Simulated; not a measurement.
**CH6FNSn: inputs that go wrong**

3 inputs were typed for CH6FNSn. Each is run as it stands; the log then has to tell whether the result can be used.

The runs use an electronic-structure code, Gaussian basis; the settings change from run to run.

### Step 1. The geometry

An earlier PBE0-D4 in a triple-zeta def2 set relaxation fixed the geometry. Sn takes a core potential in def2 sets; no spin-orbit term is included.

SMILES `C[NH][SnH2][F]`, 10 atoms, charge 0, spin multiplicity 1.

Atoms are counted from 1 here; the program's logs count them from 0.

Bond lengths: C1–N2 1.452 Å, C1–H5 1.095 Å, C1–H6 1.093 Å, C1–H7 1.097 Å, N2–Sn3 1.997 Å, N2–H8 1.010 Å, Sn3–F4 1.937 Å, Sn3–H9 1.698 Å, Sn3–H10 1.698 Å. Angles: N2–C1–H5 110.3°, N2–C1–H6 109.8°, N2–C1–H7 114.2°, H5–C1–H6 106.8°, H5–C1–H7 108.0°, H6–C1–H7 107.4°, C1–N2–Sn3 121.4°, C1–N2–H8 112.1°, Sn3–N2–H8 114.5°, N2–Sn3–F4 109.2°, N2–Sn3–H9 109.0°, N2–Sn3–H10 109.9°, F4–Sn3–H9 104.0°, F4–Sn3–H10 104.8°, H9–Sn3–H10 119.4°.

As a file:

```mol
CH6FNSn
  3D, bonds by distance, orders not assigned

 10  9  0  0  0  0  0  0  0  0999 V2000
   -1.0019    1.0968   -0.0378 C   0  0
    0.2794    0.5749   -0.4781 N   0  0
    1.0446   -1.0971    0.3005 Sn  0  0
   -0.0871   -2.5952   -0.1741 F   0  0
   -1.0880    2.1578   -0.2934 H   0  0
   -1.0757    1.0273    1.0510 H   0  0
   -1.8695    0.5743   -0.4596 H   0  0
    0.4044    0.6676   -1.4757 H   0  0
    0.9354   -1.0183    1.9933 H   0  0
    2.5414   -1.4394   -0.4232 H   0  0
  1  2  8  0
  2  3  8  0
  3  4  8  0
  1  5  8  0
  1  6  8  0
  1  7  8  0
  2  8  8  0
  3  9  8  0
  3 10  8  0
M  END
```

### Step 2. Input 1

File in.yaml:

```yaml
crystal:
  periodic: [false, false, false]
  atoms:
    - {symbol: C, position_ang: [-1.051996, 1.151690, -0.039674]}
    - {symbol: N, position_ang: [0.293337, 0.603607, -0.502002]}
    - {symbol: Sn, position_ang: [1.096821, -1.151926, 0.315577]}
    - {symbol: F, position_ang: [-0.091470, -2.724947, -0.182803]}
    - {symbol: H, position_ang: [-1.142426, 2.265655, -0.308048]}
    - {symbol: H, position_ang: [-1.129462, 1.078676, 1.103520]}
    - {symbol: H, position_ang: [-1.962933, 0.603008, -0.482536]}
    - {symbol: H, position_ang: [0.424666, 0.700999, -1.549537]}
    - {symbol: H, position_ang: [0.982206, -1.069184, 2.092938]}
    - {symbol: H, position_ang: [2.668513, -1.511336, -0.444389]}
basis:
  gaussian: {orbitals: def2-TZVPPP}
hamiltonian: {xc: {name: B2PLYP}, pseudopotentials: {relativity: scalar}}
```

Command:

```bash
dft run in.yaml --threads 4 --pin off --events-out ev --progress --plain --max-ram 10444MiB
```

The log of the run:

```text
Error: <dir> can't be read: No such file or directory (os error 2)
```

Run time: 0.05 s. Hardware: 4 threads of AMD EPYC 7B13, shared host.

**Diagnosis.** Nothing was computed: the input was turned down at the start. The line that matters: «<dir> can't be read: No such file or directory (os error 2)» The program finds no basis under the name given. Fix: name a listed orbital basis. Its coordinates are also moved off the relaxed structure.

### Step 3. Input 2

File in.yaml:

```yaml
crystal:
  periodic: [false, false, false]
  atoms:
    - {symbol: C, position_ang: [-2.204182, 2.413066, -0.083127]}
    - {symbol: N, position_ang: [0.614611, 1.264700, -1.051814]}
    - {symbol: Sn, position_ang: [2.298101, -2.413559, 0.661208]}
    - {symbol: F, position_ang: [-0.191651, -5.709414, -0.383016]}
    - {symbol: H, position_ang: [-2.393654, 4.747086, -0.645434]}
    - {symbol: H, position_ang: [-2.366492, 2.260083, 2.312138]}
    - {symbol: H, position_ang: [-4.112812, 1.263445, -1.011028]}
    - {symbol: H, position_ang: [0.889775, 1.468760, -3.246649]}
    - {symbol: H, position_ang: [2.057955, -2.240195, 4.385203]}
    - {symbol: H, position_ang: [5.591171, -3.166609, -0.931101]}
basis:
  gaussian: {orbitals: def2-TZVP}
magnetization: {spin_polarized: true, initial_magnetization: 2}
hamiltonian: {xc: {name: rPW86-PBE}}
```

Launched as before.

The log of the run (excerpt; [...] marks lines left out):

```text
Functional definition: rPW86-PBE
  name "rPW86-PBE"
  cite "Murray, Lee & Langreth, J. Chem. Theory Comput. 5, 2754 (2009) doi:10.1021/ct900365q"
  cite "Perdew, Burke & Ernzerhof, Phys. Rev. Lett. 77, 3865 (1996) doi:10.1103/PhysRevLett.77.3865"
  parent pbe
[...]
1143 factors; their error is unknown
[...]
mean field -11161.80926496 eV, -410.1889247411 hartree, gradient 2.0e-6 eV, S^2 6.201445; 12 other end points of the search recorded, 0 dependent functions left out
reference -11161.80951098 eV, -410.1889337824 hartree; 26, 24 occupied and 153, 155 virtual orbitals, 1143 factors
Total energy: -11161.80951098 eV, -410.1889337824 hartree
```

Wall time 36 s (4 threads of AMD EPYC 7B13, shared host); peak memory 0.51 GiB.

Diagnosis: The run converged, but a converged run isn't a right one. The geometry is stretched to more than twice its size. The shortest distance is 2.22 Å (N2–H8), against 1.01 Å in the relaxed molecule. It also asks for charge 0 and multiplicity 3, another species or state than the molecule above. Its energy is no property of the relaxed molecule. Cure: use the relaxed coordinates, and set charge and spin to those of the species named.

### Step 4. Input 3

File in.yaml:

```yaml
crystal:
  periodic: [false, false, false]
  atoms:
    - {symbol: C, position_ang: [-1.001901, 1.096848, -0.037785]}
    - {symbol: N, position_ang: [0.279368, 0.574864, -0.478097]}
    - {symbol: Sn, position_ang: [1.044591, -1.097072, 0.300549]}
    - {symbol: F, position_ang: [-0.087114, -2.595188, -0.174098]}
    - {symbol: H, position_ang: [-1.088024, 2.157766, -0.293379]}
    - {symbol: H, position_ang: [-1.075678, 1.027310, 1.050972]}
    - {symbol: H, position_ang: [-1.869460, 0.574293, -0.459558]}
    - {symbol: H, position_ang: [0.404443, 0.667618, -1.475749]}
    - {symbol: H, position_ang: [0.935434, -1.018270, 1.993274]}
    - {symbol: H, position_ang: [2.541441, -1.439368, -0.423228]}
basis:
  gaussian: {orbitals: def2-mTZVPP}
hamiltonian: {xc: {name: wB97M-V}, dispersion: rvv10}
scf: {lower_state_search: light}
```

The command is unchanged.

The log of the run:

```text
Error: invalid value for `hamiltonian.dispersion`: this functional's text states its nonlocal part
```

Wall time 0.05 s (4 threads of AMD EPYC 7B13, shared host).

What is wrong: Refused before any calculation. The dispersion term doesn't go with the functional. Fix: leave the dispersion key out, since this functional holds its own nonlocal correlation.

### Step 5. Summary

```tsv
input	level	ended	cause	time
1	B2PLYP/def2-TZVPPP	refused	the program finds no basis under the name given	0.05 s
2	rPW86-PBE/def2-TZVP	converged	the geometry is stretched to more than twice its size	36 s
3	wB97M-V/def2-mTZVPP	refused	the dispersion term doesn't go with the functional	0.05 s
```

**Reading.** 2 refused, 1 converged. A refusal costs next to no computing time. The dangerous case is the input that converges on a wrong geometry, charge, spin, basis or grid: often only a look at the input shows it.
